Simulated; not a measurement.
# KF: Br on a F site

A defect calculation: Br on a F site in KF, supercell of 32 sites, in the charges +1, 0, -1.

Method: DFT PBE, scalar-relativistic, plane waves, PAW.

2 further runs of the same task are left out: 2 set aside as unsound or not needed.

### 1 The starting structure

It takes space group Fm-3m (No. 225, cubic). Conventional cell: a = 5.421 Å, b = 5.421 Å, c = 5.421 Å, α = 90.00°, β = 90.00°, γ = 90.00°. K (site symmetry m-3m) is surrounded by 6 F at 2.71 Å. F (site symmetry m-3m) has 6 K at 2.71 Å as nearest neighbours.

Structure file:

```xyz
2
Lattice="0.0000 2.7103 2.7103 2.7103 0.0000 2.7103 2.7103 2.7103 0.0000" Properties=species:S:1:pos:R:3 pbc="T T T"
K     0.0000    0.0000    0.0000
F     2.7103    2.7103    2.7103
```

It goes back to an entry of the Materials Project.

This cell was relaxed beforehand with the same method: volume 19.91 Å³/atom, gap on the mesh 5.96 eV.

The host's static dielectric tensor, from an earlier linear-response run, has a mean of 6.54.

### 2 The perfect supercell

input.yaml reads:

```yaml
crystal:
  lattice:
    - [5.4206645416, -5.4206645416, -5.4206645416]
    - [-5.4206645416, -5.4206645416, 5.4206645416]
    - [-5.4206645416, 5.4206645416, -5.4206645416]
  atoms:
    - { symbol: K, position: [0.25, 0.75, 0.0] }
    - { symbol: K, position: [0.25, 1.0, 0.75] }
    - { symbol: K, position: [0.25, 0.25, 0.5] }
    - { symbol: K, position: [0.0, 0.75, 0.25] }
    - { symbol: K, position: [0.25, 0.5, 0.25] }
    - { symbol: K, position: [1.0, 1.0, 1.0] }
    - { symbol: K, position: [0.0, 0.25, 0.75] }
    - { symbol: K, position: [0.75, 0.75, 0.5] }
    - { symbol: K, position: [0.0, 0.5, 0.5] }
    - { symbol: K, position: [0.75, 1.0, 0.25] }
    - { symbol: K, position: [0.75, 0.25, 0.0] }
    - { symbol: K, position: [0.5, 0.75, 0.75] }
    - { symbol: K, position: [0.75, 0.5, 0.75] }
    - { symbol: K, position: [0.5, 1.0, 0.5] }
    - { symbol: K, position: [0.5, 0.25, 0.25] }
    - { symbol: K, position: [0.5, 0.5, 0.0] }
    - { symbol: F, position: [0.25, 0.5, 0.75] }
    - { symbol: F, position: [0.25, 0.75, 0.5] }
    - { symbol: F, position: [0.25, 0.0, 0.25] }
    - { symbol: F, position: [0.0, 0.5, 0.0] }
    - { symbol: F, position: [0.25, 0.25, 0.0] }
    - { symbol: F, position: [0.0, 0.75, 0.75] }
    - { symbol: F, position: [0.0, 0.0, 0.5] }
    - { symbol: F, position: [0.75, 0.5, 0.25] }
    - { symbol: F, position: [0.0, 0.25, 0.25] }
    - { symbol: F, position: [0.75, 0.75, 0.0] }
    - { symbol: F, position: [0.75, 0.0, 0.75] }
    - { symbol: F, position: [0.5, 0.5, 0.5] }
    - { symbol: F, position: [0.75, 0.25, 0.5] }
    - { symbol: F, position: [0.5, 0.75, 0.25] }
    - { symbol: F, position: [0.5, 0.0, 0.0] }
    - { symbol: F, position: [0.5, 0.25, 0.75] }
basis:
  ecutwfc: 420
  xc_grid: 2
kpoints:
  mp_grid: { grid: [2, 2, 2], shift: [0.5, 0.5, 0.5] }
hamiltonian:
  xc: pbe
scf:
  occupations: { method: gaussian, width: 0.01 }
output:
  forces: true
  stress: true
  eigenvalues: true
  write_density: true
  write_potential: true
  elf: true
  volumetric_format: npy
```

On the command line:

```console
$ dft run input.yaml --threads 4 --pin off --max-ram 6144MiB --backend cpu --events-out ev --progress --plain --runs-dir out
```

The program printed:

```text
Warning: RAYON_NUM_THREADS=4 ignored (pool sized by the plan → 4); use --threads N
Engine: dft, aarch64-unknown-linux-gnu
Pseudopotentials: kind: paw
Pseudopotential: K, paw, valence charge 9, recommended cutoff 420 eV (normal), K.paw
Pseudopotential: F, paw, valence charge 7, recommended cutoff 420 eV (normal), F.paw
Functional definition: PBE
  parameter kappa = 0.804
  parameter beta = 0.06672455060314922
  exchange = pbe_x(kappa = kappa, mu = beta*pi^2/3)
  correlation = pbe_c(beta = beta)
Crystal: 32 atoms, lattice volume = 637.115 Å³
Basis set: ecut = 420 eV, 12527 PW (Γ), exchange–correlation on 128×128×128 points (8 copies of the dense FFT grid, shifted against one another)
Bands: 160, of which v1, the nominal top of the filled ones, is band 128 counted from 1 (127 counted from 0)
Symmetry: 768 space group operations
Space group: Fm-3m (ITA 225), of the structure as read, at distance tolerance 8.6e-5 Å
k-points: 2 of 8
Non-local potential: K, projectors of the file, l = 0: 3, l = 1: 2, l = 2: 2
Non-local potential: F, projectors of the file, l = 0: 2, l = 1: 2, l = 2: 1
PAW form: soft (Blöchl's): semilocal exchange-correlation on the pseudo side does not see the compensation charge
PAW one-centre angular grid: K, 110 points (default); XC on 64 Gauss nodes
PAW one-centre angular grid: F, 110 points (default); XC on 64 Gauss nodes
Initial density: superposition of atomic densities (neutral atoms: chi_scale 0, normalization atom), corrected by the library's trained network
Initial wavefunctions: pseudopotential atomic-orbital guess
Functional: x = pbe(κ = 0.804, μ = 0.2195149727645171), c = pbe(β = 0.06672455060314922)
SCF iter   1: F=—  HF=-37580.845352 eV  |F-HF|=—  |Δ(HF+E_count)|=         —  Δρ=3.32e-4  dr2=3.86e-4  ethr=1.77e-3  ⟨swp⟩=6.0  Hψ=1362  notcnv=0  defer=6
preconditioner: auto → Resta (q_TF=auto, 2.344 Å⁻¹)  ε∞=2.9  [insulator: Δε(μ)=6.509 eV  Ē_g=16.136 eV  σ=0.010 eV  W_gap=1.00  n_scr=140 (ndim 8)  ℏωp=22.0 eV  f_vac=0.143  D(μ)=0.00/eV (n_scr^D=0)  ε∞_Penn≈2.9]
SCF iter   2: F=—  HF=-37580.844220 eV  |F-HF|=—  |Δ(HF+E_count)|=   1.13e-3  Δρ=1.95e-4  dr2=8.48e-5  ethr=1.51e-7  ⟨swp⟩=2.0  Hψ=636  notcnv=0  defer=52
SCF iter   3: F=—  HF=-37580.845902 eV  |F-HF|=—  |Δ(HF+E_count)|=   1.68e-3  Δρ=7.63e-5  dr2=2.41e-5  ethr=3.31e-8  ⟨swp⟩=2.0  Hψ=472  notcnv=0  defer=52
SCF iter   4: F=—  HF=-37580.846095 eV  |F-HF|=—  |Δ(HF+E_count)|=   1.92e-4  Δρ=1.43e-5  dr2=5.86e-7  ethr=9.41e-9  ⟨swp⟩=2.0  Hψ=508  notcnv=0  defer=52
iter 5 did not close the SCF: its close was put off for the readings that it lacked (scf_convergence_deferred on its scf_iter line)
SCF iter   5: F=-37580.846098 eV  HF=-37580.846097 eV  |F-HF|=2.20e-7  |Δ(HF+E_count)|=   2.60e-6  Δρ=3.56e-6  dr2=2.81e-8  ethr=2.29e-10  ⟨swp⟩=2.0  Hψ=460  notcnv=0  defer=52
SCF iter   6: F=-37580.846098 eV  HF=-37580.846098 eV  |F-HF|=5.97e-9  |Δ(HF+E_count)|=   2.29e-7  Δρ=8.53e-7  dr2=2.81e-9  ethr=1.10e-11  ⟨swp⟩=14.0  Hψ=2457  notcnv=0
SCF 1 converged in 6 iterations: F = -37580.846098 eV  dr2 = 2.81e-9
SCF converged after 6 iterations
Free energy (F): -37580.846098 eV
Harris-Foulkes:  -37580.846098 eV  (|F-HF|=5.97e-9)
Internal energy: -37580.846098 eV  (E = F + TS)
E sigma→0 (E₀):  -37580.846098 eV
Fermi energy:    4.409086 eV
--- Per-component energies (eV) ---
  E_band       = -2091.040015
  E_kinetic    = 7388.261641
  E_local      = -18130.093603  (includes V_loc(G=0)·N_el)
  E_nonlocal   = 1374.178646
  E_hartree    = 6546.048122
  E_xc         = -3460.869451
  E_vxc        = -4301.717053  (∫ρ·V_xc dr)
  E_paw        = -15713.875077  (= ΣΔE_a)
  E_vpaw       = -1513.801094  (= ΣTr[D̂ρ^β])
  E_aug_tail   = 0.032914  (compensation charges beyond the density's cutoff)
  E_ewald      = -15584.529290
  E_smearing   = -0.000000  (= −TS)
  E_closure    = -0.000000  (closes the sum)
  Σ components = -37580.846098   (vs F -37580.846098, Δ=0.00e0)
--- Forces (eV/Å), atoms counted from 1 ---
  atom   1  K     -0.00000000    -0.00000000    -0.00000000
  atom   2  K     -0.00000000     0.00000000     0.00000000
  atom   3  K     -0.00000000     0.00000000     0.00000000
  atom   4  K     -0.00000000    -0.00000000    -0.00000000
  atom   5  K     -0.00000000    -0.00000000     0.00000000
  atom   6  K     -0.00000000    -0.00000000    -0.00000000
  atom   7  K     -0.00000000    -0.00000000    -0.00000000
  atom   8  K     -0.00000000     0.00000000     0.00000000
  atom   9  K     -0.00000000    -0.00000000    -0.00000000
  atom  10  K     -0.00000000     0.00000000     0.00000000
  atom  11  K     -0.00000000     0.00000000     0.00000000
  atom  12  K     -0.00000000    -0.00000000    -0.00000000
  atom  13  K     -0.00000000     0.00000000     0.00000000
  atom  14  K     -0.00000000    -0.00000000     0.00000000
  atom  15  K     -0.00000000    -0.00000000     0.00000000
  atom  16  K     -0.00000000    -0.00000000     0.00000000
  atom  17  F     -0.00000000     0.00000000     0.00000000
  atom  18  F     -0.00000000     0.00000000    -0.00000000
  atom  19  F     -0.00000000     0.00000000    -0.00000000
  atom  20  F     -0.00000000     0.00000000    -0.00000000
  atom  21  F     -0.00000000     0.00000000    -0.00000000
  atom  22  F     -0.00000000     0.00000000    -0.00000000
  atom  23  F     -0.00000000     0.00000000    -0.00000000
  atom  24  F     -0.00000000    -0.00000000     0.00000000
  atom  25  F     -0.00000000    -0.00000000    -0.00000000
  atom  26  F     -0.00000000     0.00000000     0.00000000
  atom  27  F     -0.00000000     0.00000000     0.00000000
  atom  28  F     -0.00000000     0.00000000     0.00000000
  atom  29  F     -0.00000000    -0.00000000     0.00000000
  atom  30  F     -0.00000000    -0.00000000     0.00000000
  atom  31  F     -0.00000000     0.00000000     0.00000000
  atom  32  F     -0.00000000    -0.00000000    -0.00000000
  max |Σ_I F_I| component: 1.02e-27 eV/Å
--- Stress (GPa, compression-positive) ---
        0.001859      -0.000000      -0.000000
        0.000000       0.001859      -0.000000
        0.000000      -0.000000       0.001859
  P = ⅓ Tr σ = 0.0019 GPa (0.019 kbar)
--- Band table (eV) ---
  k-point 0: bands = ["-25.0349", "-25.0349", "-25.0349", "-25.0349", "-24.9874", "-24.9874", "-24.9874", "-24.9874", "-24.9874", "-24.9874", "-24.9874", "-24.9874", "-24.9874", "-24.9874", "-24.9874", "-24.9874", "-17.4967", "-17.4967", "-17.4967", "-17.4967", "-17.4967", "-17.4967", "-17.4967", "-17.4967", "-17.4967", "-17.4967", "-17.4967", "-17.4967", "-17.4920", "-17.4920", "-17.4920", "-17.4920", "-8.6707", "-8.6707", "-8.6707", "-8.6707", "-8.6707", "-8.6707", "-8.6707", "-8.6707", "-8.6707", "-8.6707", "-8.6707", "-8.6707", "-8.5187", "-8.5187", "-8.5187", "-8.5187", "-8.5187", "-8.5187", "-8.5187", "-8.5187", "-8.5187", "-8.5187", "-8.5187", "-8.5187", "-8.4793", "-8.4793", "-8.4793", "-8.4793", "-8.4628", "-8.4628", "-8.4628", "-8.4628", "-8.4628", "-8.4628", "-8.4628", "-8.4628", "-8.4628", "-8.4628", "-8.4628", "-8.4628", "-8.3701", "-8.3701", "-8.3701", "-8.3701", "-8.3701", "-8.3701", "-8.3701", "-8.3701", "0.7392", "0.7392", "0.7392", "0.7392", "0.7392", "0.7392", "0.7392", "0.7392", "0.7392", "0.7392", "0.7392", "0.7392", "0.7621", "0.7621", "0.7621", "0.7621", "0.9331", "0.9331", "0.9331", "0.9331", "0.9331", "0.9331", "0.9331", "0.9331", "0.9331", "0.9331", "0.9331", "0.9331", "0.9846", "0.9846", "0.9846", "0.9846", "0.9846", "0.9846", "0.9846", "0.9846", "0.9846", "0.9846", "0.9846", "0.9846", "1.0125", "1.0125", "1.0125", "1.0125", "1.0125", "1.0125", "1.0125", "1.0125", "8.5984", "8.5984", "8.5984", "8.5984", "10.1602", "10.1602", "10.1602", "10.1602", "10.1602", "10.1602", "10.1602", "10.1602", "10.1602", "10.1602", "10.1602", "10.1602", "10.8489", "10.8489", "10.8489", "10.8489", "10.8489", "10.8489", "10.8489", "10.8489", "10.8489", "10.8489", "10.8489", "10.8489", "11.1290", "11.1290", "11.1290", "11.1290"]
  k-point 1: bands = ["-25.0585", "-25.0161", "-25.0161", "-25.0161", "-25.0161", "-24.9972", "-24.9972", "-24.9972", "-24.9972", "-24.9916", "-24.9824", "-24.9824", "-24.9824", "-24.9824", "-24.9776", "-24.9776", "-17.5159", "-17.5159", "-17.5159", "-17.5159", "-17.4970", "-17.4970", "-17.4970", "-17.4970", "-17.4939", "-17.4939", "-17.4939", "-17.4939", "-17.4774", "-17.4774", "-17.4764", "-17.4698", "-8.7946", "-8.7946", "-8.7186", "-8.6534", "-8.6534", "-8.6534", "-8.6534", "-8.6172", "-8.6172", "-8.6172", "-8.6172", "-8.5956", "-8.5956", "-8.5956", "-8.5956", "-8.5815", "-8.5815", "-8.5145", "-8.5145", "-8.5145", "-8.5145", "-8.5097", "-8.5097", "-8.4859", "-8.4859", "-8.4807", "-8.4807", "-8.4807", "-8.4807", "-8.4513", "-8.4513", "-8.4513", "-8.4513", "-8.4267", "-8.4267", "-8.4267", "-8.4267", "-8.3975", "-8.3975", "-8.3975", "-8.3975", "-8.3879", "-8.3879", "-8.3879", "-8.3879", "-8.3797", "-8.3797", "-8.3720", "0.5246", "0.5246", "0.5246", "0.5246", "0.6754", "0.6754", "0.6754", "0.6754", "0.7140", "0.7140", "0.7140", "0.7140", "0.8173", "0.8683", "0.8683", "0.8683", "0.8683", "0.9220", "0.9220", "0.9220", "0.9220", "0.9348", "0.9348", "0.9348", "0.9348", "0.9494", "0.9519", "0.9519", "0.9555", "0.9555", "0.9776", "0.9776", "0.9776", "0.9776", "1.0067", "1.0067", "1.0067", "1.0067", "1.0694", "1.0694", "1.0929", "1.0929", "1.0929", "1.0929", "1.1091", "1.1091", "1.1540", "1.1540", "7.6642", "9.2779", "9.2779", "9.2779", "9.2779", "9.5900", "9.7448", "9.7448", "10.0627", "10.0627", "10.0627", "10.0627", "10.3436", "10.5326", "10.5326", "10.5326", "10.5326", "10.5888", "10.5888", "10.5888", "10.5888", "10.8399", "10.8399", "10.8399", "10.8399", "11.1412", "11.1412", "11.1412", "11.1412", "11.2025", "11.6427", "11.6427"]
```

Run time: 7.1 s. Hardware: 4 threads of Arm Neoverse V1, shared host; peak memory 1.2 GiB.

Density in a lattice plane of the grid's cell (edges 9.39 and 9.39 Å, at 0.000 of the third edge), which holds K and F.

Ten even steps from '0' (0.01 e/Å³) to '9' (13.32 e/Å³):
```
210000000002310000000002
000000000000000000000000
000000000000000000000000
000001221000000001320000
000002320000000004940000
000012210000000002300000
000000000000000000000000
000000000000000000000000
320000000001221000000000
940000000002320000000004
300000000012210000000002
000000000000000000000000
000000000000000000000000
000000320000000001221000
000004940000000002320000
000002310000000012210000
000000000000000000000000
000000000000000000000000
220000000001320000000001
320000000004940000000002
```
Columns run along the first of these edges and rows up along the second, over one cell in 24 and 20 even steps from the bottom left corner. Atoms in the plane (fractional): K at (0.25, 0.75), K at (1.00, 0.00), K at (0.75, 0.25), K at (0.50, 0.50), F at (0.25, 0.25), F at (1.00, 0.50), F at (0.75, 0.75), F at (0.50, 1.00).

ELF in the same plane.

Values, 12 rows by 12 columns:
```
0.86 0.22 0.01 0.03 0.03 0.60 0.75 0.22 0.01 0.06 0.03 0.78
0.03 0.01 0.24 0.85 0.76 0.03 0.07 0.01 0.23 0.75 0.60 0.03
0.00 0.03 0.85 0.56 0.85 0.04 0.00 0.07 0.75 0.46 0.75 0.06
0.07 0.03 0.76 0.85 0.24 0.01 0.03 0.03 0.59 0.75 0.23 0.01
0.75 0.60 0.03 0.04 0.01 0.25 0.85 0.75 0.03 0.07 0.01 0.22
0.45 0.75 0.07 0.00 0.03 0.85 0.58 0.85 0.03 0.00 0.07 0.75
0.75 0.22 0.01 0.07 0.03 0.75 0.85 0.25 0.01 0.04 0.03 0.60
0.07 0.01 0.23 0.75 0.59 0.03 0.03 0.01 0.24 0.85 0.76 0.03
0.00 0.06 0.75 0.46 0.75 0.07 0.00 0.04 0.85 0.56 0.85 0.03
0.03 0.03 0.60 0.75 0.23 0.01 0.07 0.03 0.76 0.85 0.24 0.01
0.86 0.78 0.03 0.06 0.01 0.22 0.75 0.60 0.03 0.03 0.01 0.22
0.51 0.86 0.03 0.00 0.07 0.75 0.45 0.75 0.07 0.00 0.03 0.86
```
Columns run along the first of these edges and rows up along the second, over one cell in 12 and 12 even steps from the bottom left corner. Atoms in the plane (fractional): K at (0.25, 0.75), K at (1.00, 0.00), K at (0.75, 0.25), K at (0.50, 0.50), F at (0.25, 0.25), F at (1.00, 0.50), F at (0.75, 0.75), F at (0.50, 1.00).

Both are smooth fields of the valence electrons: close to the nuclei they are not physical.

Outside the cores ELF peaks at 0.82 in the shell around F, 0.6 Å from F.

The supercell's rows, in vectors of the relaxed cell: -3 1 1; 1 1 -3; 1 -3 1.

### 3 Setting up the defect

The atom at (0.250, 0.500, 0.750) of the supercell is replaced. The other atoms start on their ideal sites. Its neighbours are 6 K at 2.71 Å.

### 4 Relaxing the defect, charge 0

input.yaml: that of step 2 with these lines changed.

```diff
@@ -22,3 +22,3 @@
     - { symbol: K, position: [0.5, 0.5, 0.0] }
-    - { symbol: F, position: [0.25, 0.5, 0.75] }
+    - { symbol: Br, position: [0.25, 0.5, 0.75] }
     - { symbol: F, position: [0.25, 0.75, 0.5] }
@@ -38,2 +38,10 @@
     - { symbol: F, position: [0.5, 0.25, 0.75] }
+  host:
+    lattice:
+      - [0.0, 2.7103322708, 2.7103322708]
+      - [2.7103322708, 0.0, 2.7103322708]
+      - [2.7103322708, 2.7103322708, 0.0]
+    atoms:
+      - { symbol: K, position: [0.0, 0.0, 0.0] }
+      - { symbol: F, position: [0.5, 0.5, 0.5] }
 basis:
@@ -49,4 +57,7 @@
   forces: true
-  stress: true
+  stress: false
   eigenvalues: true
+  charged_corrections:
+    defect_position: [0.25, 0.5, 0.75]
+    epsilon: [[6.5394, 0.0, 0.0], [0.0, 6.5394, 0.0], [0.0, 0.0, 6.5394]]
   write_density: true
@@ -55 +66,5 @@
   volumetric_format: npy
+relax:
+  adjacent_minimum: "off"
+  f_tol: 0.025
+  max_steps: 45
```

On the command line:

```console
$ dft run input.yaml --threads 4 --pin off --max-ram 6144MiB --backend cpu --events-out ev --progress --plain --runs-dir out
```

The program printed, shortened:

```text
Warning: RAYON_NUM_THREADS=4 ignored (pool sized by the plan → 4); use --threads N
[...]
[... 2 set-up lines as earlier in the session ...]
Pseudopotential: Br, paw, valence charge 7, recommended cutoff 420 eV (normal), Br.paw
[... 2 set-up lines as earlier in the session ...]
[...]
Crystal: 32 atoms, lattice volume = 637.115 Å³
[...]
relax step   4: F+E_penalty+E_count = -39555.40027199 eV  Δ(F+E_penalty+E_count) = -1.968e-3 eV  max|allowed force component| = 1.871e-3 eV/Å  Δτ_max = 0.0083 Å  (6 SCF iters, accepted)
SCF converged after 6 iterations
Free energy (F): -39555.400272 eV
[...]
E sigma→0 (E₀):  -39555.400272 eV
Fermi energy:    5.033457 eV
[...]
--- Forces (eV/Å), atoms counted from 1 ---
  atom   1  K     -0.00187115    -0.00000000     0.00000000
  atom   2  K     -0.00000000     0.00000000    -0.00000000
```

[end of part 1 of 4]
